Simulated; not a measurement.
**Ionising americium step by step, Am⁷²⁺ to Am⁹⁴⁺**

How much does each further electron of americium cost? Each ion is computed in its NIST ground configuration. Each value is a difference of total energies (Δ-SCF).

The numbers are computed with a radial shooting solver on a logarithmic mesh, Libxc functionals (scalar-relativistic Kohn-Sham, PBE, spin-polarised, spherical densities, finite nucleus; open shells are filled with parallel spins first), except any that are marked as measured or tabulated.

## 1. The atom as given

- element: americium (Z = 95)
- charges: 72 to 94
- first configuration: [Ar] 3d5
- last configuration: 1s1

The outer shells:

Am⁷²⁺
```
[Ar] core
3d [↑ ][↑ ][↑ ][↑ ][↑ ]
```

Am⁹⁴⁺
```
1s [↑ ]
```

In the logs a row gives level, spin channel, occupation and eigenvalue; Etot, Ekin, Encl (electron-nucleus), Eh (Hartree) and Exc are energies, all in hartree; err is the last residual, it the number of iterations.

## 2. Am⁷²⁺, [Ar] 3d5

Input:

```text
Z 95
configuration [Ar] 3d5
relativity scalar-relativistic
functional pbe,pbe
spin polarised
nucleus finite rms 5.9048 fm
c 137.035999084
```

What it wrote:

```text
1s      1   1.0000       -4814.95463959
2s      1   1.0000       -1074.68184875
2p      1   3.0000        -919.55323939
3s      1   1.0000        -406.31886186
3p      1   3.0000        -362.42580354
3d      1   5.0000        -330.52144217
1s      2   1.0000       -4814.94067158
2s      2   1.0000       -1073.54717955
2p      2   3.0000        -918.56564508
3s      2   1.0000        -404.84572899
3p      2   3.0000        -361.00680907
3d      2   0.0000        -328.73204822
Etot -24683.184733963586
Ekin 30317.59662463172
Encl -57554.43029903276
Eh 2843.234342716991
Exc -289.5854022795313
err 9.393270403831534e-09
it 13
```

Highest occupied level: 3d up at -8993.9 eV.

From the orbitals of this run (lengths in bohr):

```tsv
level	occupation	energy (eV)	<r>	outermost maximum (interpolated)	90 % within	nodes
2p up	3	-25022	0.05101	0.0395	0.0834	0
2p down	3	-24995	0.05096	0.0395	0.0833	0
3s up	1	-11056.5	0.1357	0.127	0.198	2
3s down	1	-11016.4	0.1359	0.127	0.199	2
3p up	3	-9862.1	0.1386	0.130	0.206	1
3p down	3	-9823.5	0.1389	0.130	0.207	1
3d up	5	-8993.9	0.1246	0.105	0.190	0
3d down	0	-8945.3	0.1249	0.105	0.191	0
```

The radial density on a logarithmic grid:

```tsv
r (bohr)	4πr²ρ (e/bohr)
0.000588	12.96
0.000816	20.01
0.00112	30.01
0.00155	43.94
0.00213	62.31
0.00296	85.20
0.00407	108.9
0.00561	128.8
0.00773	137.9
0.0107	132.4
0.0148	120.9
0.0203	124.3
0.0280	153.6
0.0389	177.5
0.0536	149.4
0.0737	106.3
0.102	112.8
0.140	105.6
0.194	41.95
0.267	5.339
0.368	0.1509
```

## 3. Am⁷³⁺, [Ar] 3d4

Changes since step 2:

```diff
@@ -1,3 +1,3 @@
 Z 95
-configuration [Ar] 3d5
+configuration [Ar] 3d4
 relativity scalar-relativistic
```

What it wrote:

```text
1s      1   1.0000       -4823.82373452
2s      1   1.0000       -1083.19953329
2p      1   3.0000        -928.12058658
3s      1   1.0000        -412.76638068
3p      1   3.0000        -368.79782238
3d      1   4.0000        -337.28830387
1s      2   1.0000       -4823.81227950
2s      2   1.0000       -1082.25459630
2p      2   3.0000        -927.29854738
3s      2   1.0000        -411.53673014
3p      2   3.0000        -367.61257183
3d      2   0.0000        -335.78765177
Etot -24349.482013891047
Ekin 29977.588708938943
Encl -56717.57019717617
Eh 2671.131800286632
Exc -280.63232594045667
err 9.58230807505561e-09
it 13
```

Removing an electron from Am⁷²⁺ costs 9080.5 eV. 3d up is the highest filled level (-9178.1 eV).

## 4. Am⁷⁴⁺, [Ar] 3d3

Changes since step 3:

```diff
@@ -1,3 +1,3 @@
 Z 95
-configuration [Ar] 3d4
+configuration [Ar] 3d3
 relativity scalar-relativistic
```

What it wrote:

```text
1s      1   1.0000       -4832.78222899
2s      1   1.0000       -1091.78340497
2p      1   3.0000        -936.75744914
3s      1   1.0000        -419.23953172
3p      1   3.0000        -375.19839606
3d      1   3.0000        -344.08744167
1s      2   1.0000       -4832.77340684
2s      2   1.0000       -1091.04338815
2p      2   3.0000        -936.11400307
3s      2   1.0000        -418.27364797
3p      2   3.0000        -374.26679105
3d      2   0.0000        -342.90303934
Etot -24008.995345488373
Ekin 29630.51683646695
Encl -55872.28547137587
Eh 2504.66621152924
Exc -271.89292210869337
err 9.805444548156962e-09
it 13
```

E(Am⁷⁴⁺) − E(Am⁷³⁺) = 9265.1 eV. The top filled level is 3d up, -9363.1 eV.

## 5. Am⁷⁵⁺, [Ar] 3d2

Changes since step 4:

```diff
@@ -1,3 +1,3 @@
 Z 95
-configuration [Ar] 3d3
+configuration [Ar] 3d2
 relativity scalar-relativistic
```

What it wrote:

```text
1s      1   1.0000       -4841.82981327
2s      1   1.0000       -1100.43017884
2p      1   3.0000        -945.46096251
3s      1   1.0000        -425.73366107
3p      1   3.0000        -381.62305491
3d      1   2.0000        -350.91273211
1s      2   1.0000       -4841.82375986
2s      2   1.0000       -1099.91306168
2p      2   3.0000        -945.01155213
3s      2   1.0000        -425.05614772
3p      2   3.0000        -380.96919818
3d      2   0.0000        -350.07788126
Etot -23661.695360353897
Ekin 29276.345504102806
Encl -55018.602610448725
Eh 2343.9618182237746
Exc -263.4000722317557
err 1.0481611924618933e-08
it 13
```

Removing an electron from Am⁷⁴⁺ costs 9450.5 eV. 3d up is the highest filled level (-9548.8 eV).

## 6. Am⁷⁶⁺, [Ar] 3d1

Changes since step 5:

```diff
@@ -1,3 +1,3 @@
 Z 95
-configuration [Ar] 3d2
+configuration [Ar] 3d1
 relativity scalar-relativistic
```

What it wrote:

```text
1s      1   1.0000       -4850.96607838
2s      1   1.0000       -1109.13536458
2p      1   3.0000        -954.22720185
3s      1   1.0000        -432.24231391
3p      1   3.0000        -388.06560315
3d      1   1.0000        -357.75568984
1s      2   1.0000       -4850.96295332
2s      2   1.0000       -1108.86301948
2p      2   3.0000        -953.99063045
3s      2   1.0000        -431.88382560
3p      2   3.0000        -387.71945652
3d      2   0.0000        -357.31175873
Etot -23307.55998014657
Ekin 28915.046403302087
Encl -54156.55586370699
Eh 2189.143380695495
Exc -255.1939004371589
err 1.11760075677224e-08
it 13
```

E(Am⁷⁶⁺) − E(Am⁷⁵⁺) = 9636.5 eV. 3d up is the highest filled level (-9735.0 eV).

## 7. Am⁷⁷⁺, [Ar]

Changes since step 6:

```diff
@@ -1,3 +1,3 @@
 Z 95
-configuration [Ar] 3d1
+configuration [Ar]
 relativity scalar-relativistic
```

What it wrote:

```text
1s      1   1.0000       -4860.19046812
2s      1   1.0000       -1117.89251651
2p      1   3.0000        -963.05052470
3s      1   1.0000        -438.75617783
3p      1   3.0000        -394.51713159
1s      2   1.0000       -4860.19046812
2s      2   1.0000       -1117.89251651
2p      2   3.0000        -963.05052470
3s      2   1.0000        -438.75617783
3p      2   3.0000        -394.51713159
Etot -22946.577434642037
Ekin 28546.601251306012
Encl -53286.19053154229
Eh 2040.336604224468
Exc -247.32475863022384
err 1.1855791861416855e-08
it 13
```

Ionisation energy of Am⁷⁶⁺: 9822.8 eV. 3p is the highest filled level (-10735.4 eV).

## 8. Am⁷⁸⁺, [Ne] 3s2 3p5

Changes since step 7:

```diff
@@ -1,3 +1,3 @@
 Z 95
-configuration [Ar]
+configuration [Ne] 3s2 3p5
 relativity scalar-relativistic
```

What it wrote:

```text
1s      1   1.0000       -4870.08535676
2s      1   1.0000       -1126.33313709
2p      1   3.0000        -971.60872584
3s      1   1.0000        -445.36007681
3p      1   3.0000        -401.07306653
1s      2   1.0000       -4869.89766622
2s      2   1.0000       -1126.20864238
2p      2   3.0000        -971.42950007
3s      2   1.0000        -444.87484581
3p      2   2.0000        -400.59269603
Etot -22549.316234963495
Ekin 28121.05978112605
Encl -52334.204706832694
Eh 1903.4087733063147
Exc -239.58008256316495
err 1.2834180524612439e-08
it 13
```

Removing an electron from Am⁷⁷⁺ costs 10810.0 eV. Highest occupied level: 3p down at -10900.7 eV.

## 9. Am⁷⁹⁺, [Ne] 3s2 3p4

Changes since step 8:

```diff
@@ -1,3 +1,3 @@
 Z 95
-configuration [Ne] 3s2 3p5
+configuration [Ne] 3s2 3p4
 relativity scalar-relativistic
```

What it wrote:

```text
1s      1   1.0000       -4880.05583994
2s      1   1.0000       -1134.82770443
2p      1   3.0000        -980.22286830
3s      1   1.0000        -451.99772076
3p      1   3.0000        -407.66511319
1s      2   1.0000       -4879.67321143
2s      2   1.0000       -1134.56667780
2p      2   3.0000        -979.85033966
3s      2   1.0000        -450.91515041
3p      2   1.0000        -406.59504680
Etot -22145.997115905153
Ekin 27688.92017761321
Encl -51374.804090836595
Eh 1772.1988688515764
Exc -232.31207153334591
err 1.3801504173391465e-08
it 13
```

Removing an electron from Am⁷⁸⁺ costs 10974.9 eV. The top filled level is 3p down, -11064.0 eV.

## 10. Am⁸⁰⁺, [Ne] 3s2 3p3

Changes since step 9:

```diff
@@ -1,3 +1,3 @@
 Z 95
-configuration [Ne] 3s2 3p4
+configuration [Ne] 3s2 3p3
 relativity scalar-relativistic
```

What it wrote:

```text
1s      1   1.0000       -4890.10059451
2s      1   1.0000       -1143.37549343
2p      1   3.0000        -988.89219200
3s      1   1.0000        -458.66780916
3p      1   3.0000        -414.29197450
1s      2   1.0000       -4889.51525663
2s      2   1.0000       -1142.95527831
2p      2   3.0000        -988.30284452
3s      2   1.0000        -456.80126167
3p      2   0.0000        -412.44945829
Etot -21736.725706997815
Ekin 27250.31054655519
Encl -50408.1564096193
Eh 1646.7888759067
Exc -225.66871984040137
err 1.4428784080046935e-08
it 13
```

E(Am⁸⁰⁺) − E(Am⁷⁹⁺) = 11136.8 eV. 3p up is the highest filled level (-11273.5 eV).

## 11. Am⁸¹⁺, [Ne] 3s2 3p2

Changes since step 10:

```diff
@@ -1,3 +1,3 @@
 Z 95
-configuration [Ne] 3s2 3p3
+configuration [Ne] 3s2 3p2
 relativity scalar-relativistic
```

What it wrote:

```text
1s      1   1.0000       -4900.04887261
2s      1   1.0000       -1151.86243038
2p      1   3.0000        -997.44738008
3s      1   1.0000        -464.88882871
3p      1   2.0000        -420.47647877
1s      2   1.0000       -4899.65101228
2s      2   1.0000       -1151.56618000
2p      2   3.0000        -997.03670799
3s      2   1.0000        -463.50405892
3p      2   0.0000        -419.11106361
Etot -21319.590434760998
Ekin 26803.045172385668
Encl -49431.95915051746
Eh 1527.0676618688615
Exc -217.74411849806756
err 2.368904879624796e-09
it 13
```

Ionisation energy of Am⁸⁰⁺: 11350.8 eV. 3p up is the highest filled level (-11441.7 eV).

## 12. Am⁸²⁺, [Ne] 3s2 3p1

Changes since step 11:

```diff
@@ -1,3 +1,3 @@
 Z 95
-configuration [Ne] 3s2 3p2
+configuration [Ne] 3s2 3p1
 relativity scalar-relativistic
```

What it wrote:

```text
1s      1   1.0000       -4910.06545488
2s      1   1.0000       -1160.39074969
2p      1   3.0000       -1006.04392177
3s      1   1.0000        -471.02897745
3p      1   1.0000        -426.58545506
1s      2   1.0000       -4909.86252577
2s      2   1.0000       -1160.23089628
2p      2   3.0000       -1005.82643710
3s      2   1.0000        -470.24052964
3p      2   0.0000        -425.80878871
Etot -20896.2872375344
Ekin 26349.046966577713
Encl -48448.31850979571
Eh 1413.2892805306633
Exc -210.3049748470674
err 2.0381113636417627e-09
it 13
```

E(Am⁸²⁺) − E(Am⁸¹⁺) = 11518.7 eV. 3p up is the highest filled level (-11608.0 eV).

## 13. Am⁸³⁺, [Ne] 3s2

Changes since step 12:

```diff
@@ -1,3 +1,3 @@
 Z 95
-configuration [Ne] 3s2 3p1
+configuration [Ne] 3s2 3p0 4s0
 relativity scalar-relativistic
```

What it wrote:

```text
1s      1   1.0000       -4920.14847435
2s      1   1.0000       -1168.94873960
2p      1   3.0000       -1014.67130237
3s      1   1.0000        -477.00878818
3p      1   0.0000        -432.54078587
4s      1   0.0000        -255.18456218
1s      2   1.0000       -4920.14847435
2s      2   1.0000       -1168.94873960
2p      2   3.0000       -1014.67130237
3s      2   1.0000        -477.00878818
3p      2   0.0000        -432.54078587
4s      2   0.0000        -255.18456218
Etot -20466.925296973557
Ekin 25888.445805112482
Encl -47457.40278456638
Eh 1305.5347099819094
Exc -203.50302750156692
err 1.6074418353269268e-09
it 13
```

E(Am⁸³⁺) − E(Am⁸²⁺) = 11683.5 eV. Highest occupied level: 3s at -12980.1 eV.

## 14. Am⁸⁴⁺, [Ne] 3s1

Changes since step 13:

```diff
@@ -1,3 +1,3 @@
 Z 95
-configuration [Ne] 3s2 3p0 4s0
+configuration [Ne] 3s1
 relativity scalar-relativistic
```

What it wrote:

```text
1s      1   1.0000       -4930.49458440
2s      1   1.0000       -1177.73559199
2p      1   3.0000       -1023.51320471
3s      1   1.0000        -483.84706782
1s      2   1.0000       -4930.24467590
2s      2   1.0000       -1177.46061034
2p      2   3.0000       -1023.25609963
3s      2   0.0000        -482.66585370
Etot -19987.19074210502
Ekin 25315.366922370195
Encl -46309.486973635154
Eh 1204.158366547646
Exc -197.22905738770686
err 1.7630466027332934e-09
it 13
```

Ionisation energy of Am⁸³⁺: 13054.2 eV. 3s up is the highest filled level (-13166.1 eV).

## 15. Am⁸⁵⁺, [Ne]

Changes since step 14:

```diff
@@ -1,3 +1,3 @@
 Z 95
-configuration [Ne] 3s1
+configuration [Ne]
 relativity scalar-relativistic
```

What it wrote:

```text
1s      1   1.0000       -4940.65756592
2s      1   1.0000       -1186.29201909
2p      1   3.0000       -1032.14388259
1s      2   1.0000       -4940.65756592
2s      2   1.0000       -1186.29201909
2p      2   3.0000       -1032.14388259
Etot -19500.57567818806
Ekin 24733.931453815185
Encl -45152.656466628294
Eh 1109.0750972147455
Exc -190.92576258969817
err 1.6557430053798533e-09
it 13
```

Removing an electron from Am⁸⁴⁺ costs 13241.5 eV. The top filled level is 2p, -28086 eV.

## 16. Am⁸⁶⁺, [He] 2s2 2p5

Changes since step 15:

```diff
@@ -1,3 +1,3 @@
 Z 95
-configuration [Ne]
+configuration [He] 2s2 2p5
 relativity scalar-relativistic
```

What it wrote:

```text
1s      1   1.0000       -4964.79809236
2s      1   1.0000       -1203.49696796
2p      1   3.0000       -1050.02546375
1s      2   1.0000       -4964.06591442
2s      2   1.0000       -1202.27566004
2p      2   2.0000       -1048.65370216
Etot -18460.784462956133
Ekin 23597.143243057468
Encl -42812.37377808647
Eh 928.7762448844667
Exc -174.3301728116
err 1.8254661899402098e-09
it 13
```

Ionisation energy of Am⁸⁵⁺: 28294 eV. 2p down is the highest filled level (-28535 eV).

## 17. Am⁸⁷⁺, [He] 2s2 2p4

Changes since step 16:

```diff
@@ -1,3 +1,3 @@
 Z 95
-configuration [He] 2s2 2p5
+configuration [He] 2s2 2p4
 relativity scalar-relativistic
```

What it wrote:

```text
1s      1   1.0000       -4989.13740471
2s      1   1.0000       -1220.81048952
2p      1   3.0000       -1068.03706574
1s      2   1.0000       -4987.56589030
2s      2   1.0000       -1218.06888267
2p      2   1.0000       -1064.97244321
Etot -17404.53104228298
Ekin 22441.40846977056
Encl -40451.94768087173
Eh 765.1115538732956
Exc -159.1033850551014
err 2.009364591848787e-09
it 13
```

Removing an electron from Am⁸⁶⁺ costs 28742 eV. 2p down is the highest filled level (-28979 eV).

## 18. Am⁸⁸⁺, [He] 2s2 2p3

Changes since step 17:

```diff
@@ -1,3 +1,3 @@
 Z 95
-configuration [He] 2s2 2p4
+configuration [He] 2s2 2p3
 relativity scalar-relativistic
```

What it wrote:

```text
1s      1   1.0000       -5013.67116127
2s      1   1.0000       -1238.22869094
2p      1   3.0000       -1086.17495168
1s      2   1.0000       -5011.08437349
2s      2   1.0000       -1233.41598788
2p      2   0.0000       -1080.85515083
Etot -16332.114493094256
Ekin 21267.04509291218
Encl -38071.82819901654
Eh 618.3530249325477
Exc -145.6844119224422
err 2.1928582430648425e-09
it 13
```

Ionisation energy of Am⁸⁷⁺: 29182 eV. Highest occupied level: 2p up at -29556 eV.

## 19. Am⁸⁹⁺, [He] 2s2 2p2

Changes since step 18:

```diff
@@ -1,3 +1,3 @@
 Z 95
-configuration [He] 2s2 2p3
+configuration [He] 2s2 2p2
 relativity scalar-relativistic
```

What it wrote:

```text
1s      1   1.0000       -5037.70970717
2s      1   1.0000       -1254.54999588
2p      1   2.0000       -1103.07824370
1s      2   1.0000       -5035.84992057
2s      2   1.0000       -1250.95147843
2p      2   0.0000       -1099.11992890
Etot -15237.967622358115
Ekin 20067.56235979178
Encl -35665.42052364505
Eh 488.5096269936361
Exc -128.6190854984824
err 2.4657271388083524e-09
it 13
```

Ionisation energy of Am⁸⁸⁺: 29773 eV. Highest occupied level: 2p up at -30016 eV.

## 20. Am⁹⁰⁺, [He] 2s2 2p1

Changes since step 19:

```diff
@@ -1,3 +1,3 @@
 Z 95
-configuration [He] 2s2 2p2
+configuration [He] 2s2 2p1 3s0 3p0
 relativity scalar-relativistic
```

What it wrote:

```text
1s      1   1.0000       -5061.83663097
2s      1   1.0000       -1270.67700891
2p      1   1.0000       -1119.78390748
3s      1   0.0000        -534.73886419
3p      1   0.0000        -490.41787587
1s      2   1.0000       -5060.81494588
2s      2   1.0000       -1268.59665260
2p      2   0.0000       -1117.51572516
3s      2   0.0000        -534.07911491
3p      2   0.0000        -489.74516385
Etot -14126.96405107651
Ekin 18848.58588698669
Encl -33238.703871013
Eh 376.1027929514578
Exc -112.94886000165776
err 2.7798689626024593e-09
it 13
```

E(Am⁹⁰⁺) − E(Am⁸⁹⁺) = 30232 eV. Highest occupied level: 2p up at -30471 eV.

## 21. Am⁹¹⁺, [He] 2s2

Input:

```text
Z 95
configuration [He] 2s2
relativity scalar-relativistic
functional pbe,pbe
spin polarised
nucleus finite rms 5.9048 fm
c 137.035999084
```

What it wrote:

```text
1s      1   1.0000       -5085.97490078
2s      1   1.0000       -1286.34725510
1s      2   1.0000       -5085.97490078
2s      2   1.0000       -1286.34725510
Etot -12999.412982019867
Ekin 17610.441556836275
Encl -30792.13018979766
Eh 281.3990859933159
Exc -99.12343505179888
err 3.1593357094750787e-09
it 13
```

Removing an electron from Am⁹⁰⁺ costs 30682 eV. Highest occupied level: 2s at -35003 eV.

## 22. Am⁹²⁺, [He] 2s1

Changes since step 21:

```diff
@@ -1,3 +1,3 @@
 Z 95
-configuration [He] 2s2
+configuration [He] 2s1
 relativity scalar-relativistic
```

What it wrote:

```text
1s      1   1.0000       -5110.51725819
2s      1   1.0000       -1303.66015754
1s      2   1.0000       -5109.03088877
2s      2   0.0000       -1298.64455008
Etot -11706.492612514658
Ekin 15963.187059091539
Encl -27789.216736295984
Eh 206.61380781487821
Exc -87.07674312508965
err 4.656477360137663e-09
it 13
```

Removing an electron from Am⁹¹⁺ costs 35182 eV. Highest occupied level: 2s up at -35474 eV.

## 23. Am⁹³⁺, [He]

Changes since step 22:

```diff
@@ -1,3 +1,3 @@
 Z 95
-configuration [He] 2s1
+configuration [He]
 relativity scalar-relativistic
```

What it wrote:

```text
1s      1   1.0000       -5133.71334134
1s      2   1.0000       -5133.71334134
Etot -10396.05277296635
Ekin 14292.614278903522
Encl -24762.33827246162
Eh 148.6405310551337
Exc -74.96931046338693
err 4.324838014423001e-09
it 13
```

Removing an electron from Am⁹²⁺ costs 35659 eV. Highest occupied level: 1s at -139695 eV.

## 24. Am⁹⁴⁺, 1s1

Changes since step 23:

```diff
@@ -1,3 +1,3 @@
 Z 95
-configuration [He]
+configuration 1s1 2s0 2p0
 relativity scalar-relativistic
```

What it wrote:

```text
1s      1   1.0000       -5207.96188704
2s      1   0.0000       -1342.23669807
2p      1   0.0000       -1193.05644555
Etot -5235.271535818754
Ekin 7210.84451993598
Encl -12445.808440522695
Eh 37.362856732093434
Exc -37.670471964133895
err 2.411943522501202e-09
it 13
```

E(Am⁹⁴⁺) − E(Am⁹³⁺) = 140432 eV. 1s up is the highest filled level (-141716 eV).

## 25. Summary of results

```tsv
species	configuration	Δ-SCF (eV)	−ε(HOMO) (eV)	NIST (eV)	error (%)
Am⁷²⁺	[Ar] 3d5	9080.5	8993.9	8950 (theory)	+1.5
Am⁷³⁺	[Ar] 3d4	9265.1	9178.1	9380 (theory)	-1.2
Am⁷⁴⁺	[Ar] 3d3	9450.5	9363.1	9560 (theory)	-1.1
Am⁷⁵⁺	[Ar] 3d2	9636.5	9548.8	9770 (theory)	-1.4
Am⁷⁶⁺	[Ar] 3d1	9822.8	9735.0	9960 (theory)	-1.4
Am⁷⁷⁺	[Ar]	10810.0	10735.4	10490 (theory)	+3.1
Am⁷⁸⁺	[Ne] 3s2 3p5	10974.9	10900.7	10650 (theory)	+3.1
Am⁷⁹⁺	[Ne] 3s2 3p4	11136.8	11064.0	10830 (theory)	+2.8
Am⁸⁰⁺	[Ne] 3s2 3p3	11350.8	11273.5	11000 (theory)	+3.2
Am⁸¹⁺	[Ne] 3s2 3p2	11518.7	11441.7	12400 (theory)	-7.1
Am⁸²⁺	[Ne] 3s2 3p1	11683.5	11608.0	12600 (theory)	-7.3
Am⁸³⁺	[Ne] 3s2	13054.2	12980.1	13000 (theory)	+0.4
Am⁸⁴⁺	[Ne] 3s1	13241.5	13166.1	13190 (theory)	+0.4
Am⁸⁵⁺	[Ne]	28294	28086	27110 (theory)	+4.4
Am⁸⁶⁺	[He] 2s2 2p5	28742	28535	27550 (theory)	+4.3
Am⁸⁷⁺	[He] 2s2 2p4	29182	28979	28040 (theory)	+4.1
Am⁸⁸⁺	[He] 2s2 2p3	29773	29556	28500 (theory)	+4.5
Am⁸⁹⁺	[He] 2s2 2p2	30232	30016	33700 (theory)	-10.3
Am⁹⁰⁺	[He] 2s2 2p1	30682	30471	34300 (theory)	-10.5
Am⁹¹⁺	[He] 2s2	35182	35003	35100 (theory)	+0.2
Am⁹²⁺	[He] 2s1	35659	35474	35549 (theory)	+0.3
Am⁹³⁺	[He]	140432	139695	139770 (theory)	+0.5
Am⁹⁴⁺	1s1	142459	141716	142154 (theory)	+0.2
```

What this shows: Reference values: NIST Atomic Spectra Database (exp. measured, semi-emp. semi-empirical, theory a theoretical value adopted there). The steepest step, after dividing by the final charge, comes at Am⁹³⁺ in [He], where the value goes from 35659 to 140432 eV. There the highest level belongs to another shell. Minus the highest eigenvalue gives 99 to 99 % of the Δ-SCF value along the ladder. Open shells are spherical and high-spin; term and fine-structure splittings are not resolved. Spin-orbit splitting is averaged out at the scalar-relativistic level.

Timing: 23 timed runs behind this took 0.04 to 0.14 s of wall time each (median 0.11 s), on one thread (processor not recorded).
